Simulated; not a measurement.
# ThGeS (I4/mmm): the equilibrium volume, part 2 of 3

At what volume is ThGeS (I4/mmm) free of pressure?

DFT PBEsol, scalar-relativistic, plane waves, PAW. The steps go on from the part before.

## 4. Stepping to 23.054 Å³/atom, shape and atoms relaxed (PBEsol, 6×6×6 mesh)

input.yaml reads:

```yaml
crystal:
  lattice:
    - [-1.9991405172, 1.9991405172, 8.652809691]
    - [1.9991405172, -1.9991405172, 8.652809691]
    - [1.9991405172, 1.9991405172, -8.652809691]
  atoms:
    - { symbol: Th, position: [0.1392742155, 0.1392742155, 0.0] }
    - { symbol: Th, position: [0.8607257845, 0.8607257845, 0.0] }
    - { symbol: Ge, position: [0.5, 0.0, 0.5] }
    - { symbol: Ge, position: [0.0, 0.5, 0.5] }
    - { symbol: S, position: [0.3129750046, 0.3129750046, 0.0] }
    - { symbol: S, position: [0.6870249954, 0.6870249954, 0.0] }
basis:
  ecutwfc: 420
  ecutrho_ratio: 4
kpoints:
  mp_grid: { grid: [6, 6, 6] }
hamiltonian:
  xc: pbesol
scf:
  occupations: { method: gaussian, width: 0.05 }
output:
  forces: true
  stress: true
  eigenvalues: true
relax:
  f_tol: 0.04
  max_steps: 40
  cell: { stress_tol: 0.4, fix: [volume] }
```

On the command line:

```
$ dft run input.yaml --threads 8 --pin off --max-ram 12288MiB --backend cpu --events-out ev --progress --plain --runs-dir out
```

The program printed:

```text
Warning: RAYON_NUM_THREADS=8 ignored (pool sized by the plan → 8); use --threads N
basis.fft_grid_basis auto: the FFT boxes are laid along the combinations [[1, 0, 1], [0, 1, 1], [0, 0, 1]] of the cell's own vectors, 3.998, 3.998 and 9.103 Å long. The dense box has 27×27×64 points. Along the cell's own vectors, as sized, it would have 64×64×64, 5.62 times as many. Of the 16 symmetry operations that the crystal satisfies within crystal.symmetry.tolerance (time reversal apart; of a slab, those that keep its plane) the dense box along the cell's own vectors carries 16, and the one as laid loses 12 of those. basis.fft_grid_basis: typed keeps the cell's own vectors: state it where this run's energies or levels are differenced outside the engine with another run's, or held beside a run that keeps those vectors.
Engine: dft, aarch64-unknown-linux-gnu
Pseudopotentials: kind: paw
Pseudopotential: Th, paw, valence charge 12, recommended cutoff 420 eV (normal), Th.paw
Pseudopotential: Ge, paw, valence charge 14, recommended cutoff 420 eV (normal), Ge.paw
Pseudopotential: S, paw, valence charge 6, recommended cutoff 420 eV (normal), S.paw
Functional definition: PBEsol
  exchange = pbesol_x
  correlation = pbesol_c
Crystal: 6 atoms, lattice volume = 138.326 Å³
Basis set: ecut = 420 eV, 2721 PW (Γ), FFT grids on a1+a3, a2+a3, a3, exchange–correlation on 54×54×128 points (8 copies of the dense FFT grid, shifted against one another)
Bands: 39, of which v1, the nominal top of the filled ones, is band 32 counted from 1 (31 counted from 0)
Symmetry: 16 space group operations
Space group: I4/mmm (ITA 139), of the structure as read, at distance tolerance 5.2e-5 Å
k-points: 30 of 216
Non-local potential: Th, projectors of the file, l = 0: 3, l = 1: 2, l = 2: 2, l = 3: 3
Non-local potential: Ge, projectors of the file, l = 0: 2, l = 1: 2, l = 2: 3, l = 3: 1
Non-local potential: S, projectors of the file, l = 0: 2, l = 1: 2, l = 2: 2
PAW form: soft (Blöchl's): semilocal exchange-correlation on the pseudo side does not see the compensation charge
PAW frozen core: Th, regenerated for the run's functional, and the local potential with it (the file was generated under x = pbe(κ = 0.804, μ = 0.2195149727645171), c = pbe(β = 0.06672455060314922))
PAW frozen core: Ge, regenerated for the run's functional, and the local potential with it (the file was generated under x = pbe(κ = 0.804, μ = 0.2195149727645171), c = pbe(β = 0.06672455060314922))
PAW frozen core: S, regenerated for the run's functional, and the local potential with it (the file was generated under x = pbe(κ = 0.804, μ = 0.2195149727645171), c = pbe(β = 0.06672455060314922))
PAW one-centre angular grid: Th, 590 points (default); XC on 64 Gauss nodes
PAW one-centre angular grid: Ge, 590 points (default); XC on 64 Gauss nodes
PAW one-centre angular grid: S, 110 points (default); XC on 64 Gauss nodes
Initial density: superposition of atomic densities (neutral atoms: chi_scale 0, normalization atom), corrected by the library's trained network
Initial wavefunctions: pseudopotential atomic-orbital guess
Functional: x = pbesol(κ = 0.804, μ = 0.12345679012345678), c = pbesol(β = 0.046)
SCF iter   1: F=—  HF=-36397.742238 eV  |F-HF|=—  |Δ(HF+E_count)|=         —  Δρ=6.68e-3  dr2=5.58e-2  ethr=1.77e-3  ⟨swp⟩=5.9  Hψ=4752  notcnv=0
preconditioner: auto → Kerker (q_TF=auto, 2.399 Å⁻¹)  [metal: Δε(μ)=0.036 eV  Ē_g=15.343 eV  σ=0.050 eV  W_gap=0.39  n_scr=34 (ndim 8)  ℏωp=24.5 eV  f_vac=0.000  D(μ)=2.28/eV (n_scr^D=12)]
SCF iter   2: F=—  HF=-36397.735974 eV  |F-HF|=—  |Δ(HF+E_count)|=   6.26e-3  Δρ=3.56e-3  dr2=1.40e-2  ethr=8.72e-5  ⟨swp⟩=2.1  Hψ=1704  notcnv=0  defer=7
SCF iter   3: F=—  HF=-36397.736942 eV  |F-HF|=—  |Δ(HF+E_count)|=   9.68e-4  Δρ=7.21e-4  dr2=6.58e-4  ethr=2.19e-5  ⟨swp⟩=2.0  Hψ=1559  notcnv=0  defer=7
SCF iter   4: F=—  HF=-36397.736922 eV  |F-HF|=—  |Δ(HF+E_count)|=   2.08e-5  Δρ=2.57e-4  dr2=1.14e-4  ethr=1.03e-6  ⟨swp⟩=2.0  Hψ=2010  notcnv=0  defer=7
SCF iter   5: F=—  HF=-36397.736900 eV  |F-HF|=—  |Δ(HF+E_count)|=   2.12e-5  Δρ=1.08e-4  dr2=1.75e-5  ethr=1.78e-7  ⟨swp⟩=2.0  Hψ=2004  notcnv=0  defer=7
SCF iter   6: F=—  HF=-36397.736831 eV  |F-HF|=—  |Δ(HF+E_count)|=   6.98e-5  Δρ=2.17e-5  dr2=1.03e-6  ethr=2.74e-8  ⟨swp⟩=2.0  Hψ=1985  notcnv=0  defer=10
SCF iter   7: F=-36397.736831 eV  HF=-36397.736831 eV  |F-HF|=3.79e-9  |Δ(HF+E_count)|=   1.08e-7  Δρ=4.53e-6  dr2=3.48e-8  ethr=1.56e-10  ⟨swp⟩=10.5  Hψ=5734  notcnv=0
SCF 1 converged in 7 iterations: F = -36397.736831 eV  dr2 = 3.48e-8
relax step   1: F+E_penalty+E_count = -36397.73683081 eV  Δ(F+E_penalty+E_count) = +0.000e0 eV  max|allowed force component| = 1.083e-1 eV/Å  Δτ_max = 0.0000 Å  P = -5.894 GPa  Ω = 138.326 Å³  fix = [volume]  reactions: volume -5.894 GPa  (7 SCF iters, dr2 threshold 1.00e-7 eV, accepted)
[... 11 lines left out ...]
relax step   2: F+E_penalty+E_count = -36397.73552103 eV  Δ(F+E_penalty+E_count) = +1.310e-3 eV  max|allowed force component| = 1.580e-1 eV/Å  Δτ_max = 0.0307 Å  P = -6.040 GPa  Ω = 138.326 Å³  energy of the carried Pulay correction = +5.621e-18 eV  fix = [volume]  (6 SCF iters, dr2 threshold 6.00e-7 eV, rejected (line search))
[... 10 lines left out ...]
relax step   3: F+E_penalty+E_count = -36397.73835843 eV  Δ(F+E_penalty+E_count) = -1.528e-3 eV  max|allowed force component| = 8.857e-3 eV/Å  Δτ_max = 0.0130 Å  P = -5.961 GPa  Ω = 138.326 Å³  energy of the carried Pulay correction = +5.396e-16 eV  fix = [volume]  reactions: volume -5.961 GPa  (7 SCF iters, accepted)
[... 8 lines left out ...]
relax step   4: F+E_penalty+E_count = -36397.73835400 eV  Δ(F+E_penalty+E_count) = +4.427e-6 eV  max|allowed force component| = 8.832e-3 eV/Å  Δτ_max = 0.0000 Å  P = -5.961 GPa  Ω = 138.326 Å³  fix = [volume]  reactions: volume -5.961 GPa  stress off target by 2.47e-3 GPa on what of the cell is left free  SCF on the basis re-selected at this cell (its energy is not comparable with the rows above)  (3 SCF iters)
basis re-selected at this cell: Δ(F+E_penalty+E_count) = +4.427e-6 eV, ΔP = +0.000 GPa vs the last step (what re-selecting the basis moved, of the pressure what is left beyond the Pulay correction that the steps carried, after the strain that the cell walked since its last selection, with what the two solves' SCF thresholds leave and, on support functions, any second-order correction that the steps lacked; it is no measure of the basis error at this ecutwfc). This SCF's stress stands 2.47e-3 GPa from its target on what of the cell is left free (relax.cell.stress_tol is 4.00e-1 GPa) and its largest allowed force component is 8.83e-3 eV/Å (relax.f_tol is 4.00e-2 eV/Å): within both
SCF converged after 3 iterations
Free energy (F): -36397.738354 eV
Harris-Foulkes:  -36397.738354 eV  (|F-HF|=5.09e-11)
Internal energy: -36397.736534 eV  (E = F + TS)
E sigma→0 (E₀):  -36397.737444 eV
Entropy (-TS):   -0.001820 eV (-0.303 meV/atom)
Fermi energy:    12.150248 eV
--- Per-component energies (eV) ---
  E_band       = -212.812442
  E_kinetic    = 885.834896
  E_local      = -6432.668876  (includes V_loc(G=0)·N_el)
  E_nonlocal   = 1213.644857
  E_hartree    = 2755.071418
  E_xc         = -1115.901331
  E_vxc        = -662.061115  (∫ρ·V_xc dr)
  E_paw        = -28871.961619  (= ΣΔE_a)
  E_vpaw       = -727.705110  (= ΣTr[D̂ρ^β])
  E_aug_tail   = 0.000512  (compensation charges beyond the density's cutoff)
  E_ewald      = -4833.990819
  E_core_change = 2.234428  (= ΣΔE_core)
  E_smearing   = -0.001820  (= −TS)
  E_closure    = 0.000000  (closes the sum)
  Σ components = -36397.738354   (vs F -36397.738354, Δ=0.00e0)
--- Forces (eV/Å), atoms counted from 1 ---
  atom   1  Th     0.00000000     0.00000000     0.00883183
  atom   2  Th     0.00000000    -0.00000000    -0.00883183
  atom   3  Ge     0.00000000     0.00000000    -0.00000000
  atom   4  Ge     0.00000000     0.00000000    -0.00000000
  atom   5  S      0.00000000    -0.00000000    -0.00617165
  atom   6  S      0.00000000     0.00000000     0.00617165
  max |Σ_I F_I| component: 1.73e-18 eV/Å
--- Stress (GPa, compression-positive) ---
       -5.962384       0.000000       0.000000
        0.000000      -5.962384       0.000000
       -0.000000       0.000000      -5.958673
  P = ⅓ Tr σ = -5.9611 GPa (-59.611 kbar)
--- Band table (eV; the first three rows and the last of 30) ---
  k-point 0: bands = ["-27.6143", "-27.6084", "-11.8435", "-11.7899", "-11.6809", "-11.6669", "-11.6669", "-11.6494", "-11.6179", "-11.6155", "-11.6155", "-11.5631", "-5.9964", "-5.5528", "-5.3632", "-5.3632", "-5.3404", "-5.3404", "-1.3296", "-0.8993", "2.2102", "7.3716", "7.8526", "7.8607", "8.5804", "8.5804", "9.5492", "9.5492", "10.2385", "10.2767", "10.2767", "11.8266", "12.0338", "12.8283", "13.3784", "13.6871", "13.6871", "13.8290", "14.1744"]
[... 3 lines left out ...]
--- Relaxed structure (3 steps of the walk, 2 accepted, 1 SCFs on fresh bases) ---
  F+E_penalty+E_count = -36397.73835400 eV   max|allowed force component| = 8.832e-3 eV/Å   (the final SCF, on the basis selected at the relaxed cell)
  cell:  # Å, volume = 138.3260 Å³
    - [-1.9999052206524504, 1.9999052206524504, 8.64619380906993]
    - [1.9999052206524504, -1.9999052206524504, 8.64619380906993]
    - [1.9999052206524504, 1.9999052206524504, -8.64619380906993]
  atoms:
    - { symbol: Th, position: [0.1400258807728912, 0.1400258807728912, 1.737118496691455e-35] }
    - { symbol: Th, position: [0.8599741192271088, 0.8599741192271088, 3.1871081882242563e-35] }
    - { symbol: Ge, position: [0.5, -1.670674553435456e-20, 0.5] }
    - { symbol: Ge, position: [-1.6706745534354538e-20, 0.5, 0.5] }
    - { symbol: S, position: [0.3130390650796343, 0.3130390650796343, 1.6339865046709535e-35] }
    - { symbol: S, position: [0.6869609349203657, 0.6869609349203657, 1.7849605302080317e-35] }
```

Wall time 7.8 s (8 threads of Arm Neoverse V1, shared host); peak memory 0.71 GiB.

Step by step:

```csv
step,energy from step 1 (meV/atom),largest force component (eV/Å),pressure (GPa),volume (Å³/atom)
1,0.0,0.108,-5.89,23.054
2,0.2,0.158,-6.04,23.054
3,-0.3,0.009,-5.96,23.054
4,-0.3,0.009,-5.96,23.054
```

Step 1 is the start. Step 2 was tried and not accepted. Step 4 repeats the geometry before it on a plane-wave basis chosen anew for the final cell, which leaves the energy as it was.

This gives: volume 23.054 Å³/atom, pressure -5.96 GPa, no gap.

## 5. Volume 21.902 Å³/atom, shape and atoms relaxed (PBEsol, 6×6×6 mesh)

input.yaml reads:

```yaml
crystal:
  lattice:
    - [-1.9660019724, 1.9660019724, 8.4996198353]
    - [1.9660019724, -1.9660019724, 8.4996198353]
    - [1.9660019724, 1.9660019724, -8.4996198353]
  atoms:
    - { symbol: Th, position: [0.1400258808, 0.1400258808, 0.0] }
    - { symbol: Th, position: [0.8599741192, 0.8599741192, 0.0] }
    - { symbol: Ge, position: [0.5, 0.0, 0.5] }
    - { symbol: Ge, position: [0.0, 0.5, 0.5] }
    - { symbol: S, position: [0.3130390651, 0.3130390651, 0.0] }
    - { symbol: S, position: [0.6869609349, 0.6869609349, 0.0] }
basis:
  ecutwfc: 420
  ecutrho_ratio: 4
kpoints:
  mp_grid: { grid: [6, 6, 6] }
hamiltonian:
  xc: pbesol
scf:
  occupations: { method: gaussian, width: 0.05 }
output:
  forces: true
  stress: true
  eigenvalues: true
relax:
  f_tol: 0.04
  max_steps: 40
  cell: { stress_tol: 0.4, fix: [volume] }
```

On the command line:

```
$ dft run input.yaml --threads 8 --pin off --max-ram 12288MiB --backend cpu --events-out ev --progress --plain --runs-dir out
```

The program printed:

```text
Warning: RAYON_NUM_THREADS=8 ignored (pool sized by the plan → 8); use --threads N
basis.fft_grid_basis auto: the FFT boxes are laid along the combinations [[1, 0, 1], [0, 1, 1], [0, 0, 1]] of the cell's own vectors, 3.932, 3.932 and 8.943 Å long. The dense box has 27×27×60 points. Along the cell's own vectors, as sized, it would have 60×60×60, 4.94 times as many. Of the 16 symmetry operations that the crystal satisfies within crystal.symmetry.tolerance (time reversal apart; of a slab, those that keep its plane) the dense box along the cell's own vectors carries 16, and the one as laid loses 12 of those. basis.fft_grid_basis: typed keeps the cell's own vectors: state it where this run's energies or levels are differenced outside the engine with another run's, or held beside a run that keeps those vectors.
Engine: dft, aarch64-unknown-linux-gnu
Pseudopotentials: kind: paw
Pseudopotential: Th, paw, valence charge 12, recommended cutoff 420 eV (normal), Th.paw
Pseudopotential: Ge, paw, valence charge 14, recommended cutoff 420 eV (normal), Ge.paw
Pseudopotential: S, paw, valence charge 6, recommended cutoff 420 eV (normal), S.paw
Functional definition: PBEsol
  exchange = pbesol_x
  correlation = pbesol_c
Crystal: 6 atoms, lattice volume = 131.410 Å³
Basis set: ecut = 420 eV, 2553 PW (Γ), FFT grids on a1+a3, a2+a3, a3, exchange–correlation on 54×54×120 points (8 copies of the dense FFT grid, shifted against one another)
Bands: 39, of which v1, the nominal top of the filled ones, is band 32 counted from 1 (31 counted from 0)
Symmetry: 16 space group operations
Space group: I4/mmm (ITA 139), of the structure as read, at distance tolerance 5.1e-5 Å
k-points: 30 of 216
Non-local potential: Th, projectors of the file, l = 0: 3, l = 1: 2, l = 2: 2, l = 3: 3
Non-local potential: Ge, projectors of the file, l = 0: 2, l = 1: 2, l = 2: 3, l = 3: 1
Non-local potential: S, projectors of the file, l = 0: 2, l = 1: 2, l = 2: 2
PAW form: soft (Blöchl's): semilocal exchange-correlation on the pseudo side does not see the compensation charge
PAW frozen core: Th, regenerated for the run's functional, and the local potential with it (the file was generated under x = pbe(κ = 0.804, μ = 0.2195149727645171), c = pbe(β = 0.06672455060314922))
PAW frozen core: Ge, regenerated for the run's functional, and the local potential with it (the file was generated under x = pbe(κ = 0.804, μ = 0.2195149727645171), c = pbe(β = 0.06672455060314922))
PAW frozen core: S, regenerated for the run's functional, and the local potential with it (the file was generated under x = pbe(κ = 0.804, μ = 0.2195149727645171), c = pbe(β = 0.06672455060314922))
PAW one-centre angular grid: Th, 590 points (default); XC on 64 Gauss nodes
PAW one-centre angular grid: Ge, 590 points (default); XC on 64 Gauss nodes
PAW one-centre angular grid: S, 110 points (default); XC on 64 Gauss nodes
Initial density: superposition of atomic densities (neutral atoms: chi_scale 0, normalization atom), corrected by the library's trained network
Initial wavefunctions: pseudopotential atomic-orbital guess
Functional: x = pbesol(κ = 0.804, μ = 0.12345679012345678), c = pbesol(β = 0.046)
SCF iter   1: F=—  HF=-36397.899341 eV  |F-HF|=—  |Δ(HF+E_count)|=         —  Δρ=6.70e-3  dr2=4.96e-2  ethr=1.77e-3  ⟨swp⟩=5.7  Hψ=4711  notcnv=0  defer=1
preconditioner: auto → Resta (q_TF=auto, 2.420 Å⁻¹)  ε∞=3.6  [insulator: Δε(μ)=0.056 eV  Ē_g=15.473 eV  σ=0.050 eV  W_gap=0.57  n_scr=34 (ndim 8)  ℏωp=25.1 eV  f_vac=0.000  D(μ)=2.26/eV (n_scr^D=12)  ε∞_Penn≈3.6]
SCF iter   2: F=—  HF=-36397.893203 eV  |F-HF|=—  |Δ(HF+E_count)|=   6.14e-3  Δρ=3.28e-3  dr2=7.01e-3  ethr=7.76e-5  ⟨swp⟩=2.4  Hψ=1985  notcnv=0  defer=40
SCF iter   3: F=—  HF=-36397.895531 eV  |F-HF|=—  |Δ(HF+E_count)|=   2.33e-3  Δρ=1.14e-3  dr2=1.32e-3  ethr=1.09e-5  ⟨swp⟩=3.0  Hψ=2140  notcnv=0  defer=40
SCF iter   4: F=—  HF=-36397.895802 eV  |F-HF|=—  |Δ(HF+E_count)|=   2.71e-4  Δρ=3.35e-4  dr2=2.10e-4  ethr=2.06e-6  ⟨swp⟩=2.0  Hψ=2019  notcnv=0  defer=40
SCF iter   5: F=—  HF=-36397.895800 eV  |F-HF|=—  |Δ(HF+E_count)|=   2.22e-6  Δρ=8.20e-5  dr2=7.31e-6  ethr=3.28e-7  ⟨swp⟩=2.0  Hψ=1992  notcnv=0  defer=40
SCF iter   6: F=—  HF=-36397.895717 eV  |F-HF|=—  |Δ(HF+E_count)|=   8.30e-5  Δρ=1.89e-5  dr2=3.87e-7  ethr=1.14e-8  ⟨swp⟩=2.7  Hψ=1898  notcnv=0  defer=41
SCF iter   7: F=-36397.895717 eV  HF=-36397.895717 eV  |F-HF|=2.32e-8  |Δ(HF+E_count)|=   1.19e-7  Δρ=3.82e-6  dr2=2.14e-8  ethr=1.56e-10  ⟨swp⟩=11.9  Hψ=5507  notcnv=0
SCF 1 converged in 7 iterations: F = -36397.895717 eV  dr2 = 2.14e-8
relax step   1: F+E_penalty+E_count = -36397.89571693 eV  Δ(F+E_penalty+E_count) = +0.000e0 eV  max|allowed force component| = 1.269e-1 eV/Å  Δτ_max = 0.0000 Å  P = -1.100 GPa  Ω = 131.410 Å³  fix = [volume]  reactions: volume -1.100 GPa  (7 SCF iters, dr2 threshold 1.00e-7 eV, accepted)
[... 11 lines left out ...]
relax step   2: F+E_penalty+E_count = -36397.89079442 eV  Δ(F+E_penalty+E_count) = +4.923e-3 eV  max|allowed force component| = 2.562e-1 eV/Å  Δτ_max = 0.0371 Å  P = -1.280 GPa  Ω = 131.410 Å³  energy of the carried Pulay correction = +3.818e-16 eV  fix = [volume]  (6 SCF iters, dr2 threshold 6.00e-7 eV, rejected (line search))
[... 10 lines left out ...]
relax step   3: F+E_penalty+E_count = -36397.89738314 eV  Δ(F+E_penalty+E_count) = -1.666e-3 eV  max|allowed force component| = 1.265e-2 eV/Å  Δτ_max = 0.0131 Å  P = -1.179 GPa  Ω = 131.410 Å³  energy of the carried Pulay correction = +6.159e-18 eV  fix = [volume]  reactions: volume -1.179 GPa  (7 SCF iters, accepted)
[... 8 lines left out ...]
relax step   4: F+E_penalty+E_count = -36397.89738871 eV  Δ(F+E_penalty+E_count) = -5.577e-6 eV  max|allowed force component| = 1.264e-2 eV/Å  Δτ_max = 0.0000 Å  P = -1.179 GPa  Ω = 131.410 Å³  fix = [volume]  reactions: volume -1.179 GPa  stress off target by 1.17e-2 GPa on what of the cell is left free  SCF on the basis re-selected at this cell (its energy is not comparable with the rows above)  (3 SCF iters)
basis re-selected at this cell: Δ(F+E_penalty+E_count) = -5.577e-6 eV, ΔP = -0.000 GPa vs the last step (what re-selecting the basis moved, of the pressure what is left beyond the Pulay correction that the steps carried, after the strain that the cell walked since its last selection, with what the two solves' SCF thresholds leave and, on support functions, any second-order correction that the steps lacked; it is no measure of the basis error at this ecutwfc). This SCF's stress stands 1.17e-2 GPa from its target on what of the cell is left free (relax.cell.stress_tol is 4.00e-1 GPa) and its largest allowed force component is 1.26e-2 eV/Å (relax.f_tol is 4.00e-2 eV/Å): within both
SCF converged after 3 iterations
Free energy (F): -36397.897389 eV
Harris-Foulkes:  -36397.897389 eV  (|F-HF|=2.18e-11)
Internal energy: -36397.895542 eV  (E = F + TS)
E sigma→0 (E₀):  -36397.896465 eV
Entropy (-TS):   -0.001847 eV (-0.308 meV/atom)
Fermi energy:    12.931627 eV
--- Per-component energies (eV) ---
  E_band       = -163.292935
  E_kinetic    = 893.159610
  E_local      = -6295.998111  (includes V_loc(G=0)·N_el)
  E_nonlocal   = 1214.811810
  E_hartree    = 2709.644461
  E_xc         = -1119.068778
  E_vxc        = -666.218518  (∫ρ·V_xc dr)
  E_paw        = -28872.490493  (= ΣΔE_a)
  E_vpaw       = -728.336751  (= ΣTr[D̂ρ^β])
  E_aug_tail   = 0.000622  (compensation charges beyond the density's cutoff)
  E_ewald      = -4930.189091
  E_core_change = 2.234428  (= ΣΔE_core)
  E_smearing   = -0.001847  (= −TS)
  E_closure    = -0.000000  (closes the sum)
  Σ components = -36397.897389   (vs F -36397.897389, Δ=0.00e0)
--- Forces (eV/Å), atoms counted from 1 ---
  atom   1  Th     0.00000000     0.00000000     0.00040920
  atom   2  Th    -0.00000000     0.00000000    -0.00040920
  atom   3  Ge     0.00000000     0.00000000     0.00000000
  atom   4  Ge     0.00000000     0.00000000     0.00000000
  atom   5  S      0.00000000    -0.00000000    -0.01264375
  atom   6  S      0.00000000     0.00000000     0.01264375
  max |Σ_I F_I| component: 2.13e-17 eV/Å
--- Stress (GPa, compression-positive) ---
       -1.184972       0.000000       0.000000
        0.000000      -1.184972      -0.000000
        0.000000       0.000000      -1.167382
  P = ⅓ Tr σ = -1.1791 GPa (-11.791 kbar)
--- Band table (eV; the first three rows and the last of 30) ---
  k-point 0: bands = ["-26.6287", "-26.6201", "-11.0804", "-11.0191", "-10.8909", "-10.8905", "-10.8905", "-10.8762", "-10.8303", "-10.8303", "-10.8203", "-10.7765", "-5.2170", "-4.6389", "-4.4234", "-4.4234", "-4.3908", "-4.3908", "-0.6982", "-0.2818", "2.8728", "7.9755", "8.5117", "8.7224", "9.2712", "9.2712", "10.2721", "10.2721", "10.8605", "10.9766", "10.9766", "12.7080", "12.8175", "13.6196", "14.2383", "14.5267", "14.5267", "14.6944", "15.1271"]
[... 3 lines left out ...]
--- Relaxed structure (3 steps of the walk, 2 accepted, 1 SCFs on fresh bases) ---
  F+E_penalty+E_count = -36397.89738871 eV   max|allowed force component| = 1.264e-2 eV/Å   (the final SCF, on the basis selected at the relaxed cell)
  cell:  # Å, volume = 131.4097 Å³
    - [-1.967517702323266, 1.967517702323266, 8.48652906038676]
    - [1.967517702323266, -1.967517702323266, 8.48652906038676]
    - [1.967517702323266, 1.967517702323266, -8.48652906038676]
  atoms:
    - { symbol: Th, position: [0.140796134534589, 0.140796134534589, -4.1887284318431225e-35] }
    - { symbol: Th, position: [0.859203865465411, 0.859203865465411, -5.413154251883456e-35] }
    - { symbol: Ge, position: [0.5, -1.700785358238698e-20, 0.5] }
    - { symbol: Ge, position: [-1.7007853582386936e-20, 0.5, 0.5] }
    - { symbol: S, position: [0.31327498104830315, 0.31327498104830315, 1.5777201846233018e-34] }
    - { symbol: S, position: [0.6867250189516969, 0.6867250189516969, 1.946902930933766e-34] }
```

It took 7.1 s on 8 threads of Arm Neoverse V1, shared host; peak memory 0.71 GiB.

Step by step:

```csv
step,energy from step 1 (meV/atom),largest force component (eV/Å),pressure (GPa),volume (Å³/atom)
1,0.0,0.127,-1.10,21.902
2,0.8,0.256,-1.28,21.902
3,-0.3,0.013,-1.18,21.902
4,-0.3,0.013,-1.18,21.902
```

Step 1 is the start. Step 2 was tried and not accepted. Step 4 repeats the geometry before it on a plane-wave basis chosen anew for the final cell, which leaves the energy as it was. The run keeps the 16 symmetry operations that it found, so it can't reach a distortion that breaks them.

In short: volume 21.902 Å³/atom, pressure -1.18 GPa, no gap.

(Continued in part 3 of 3.)
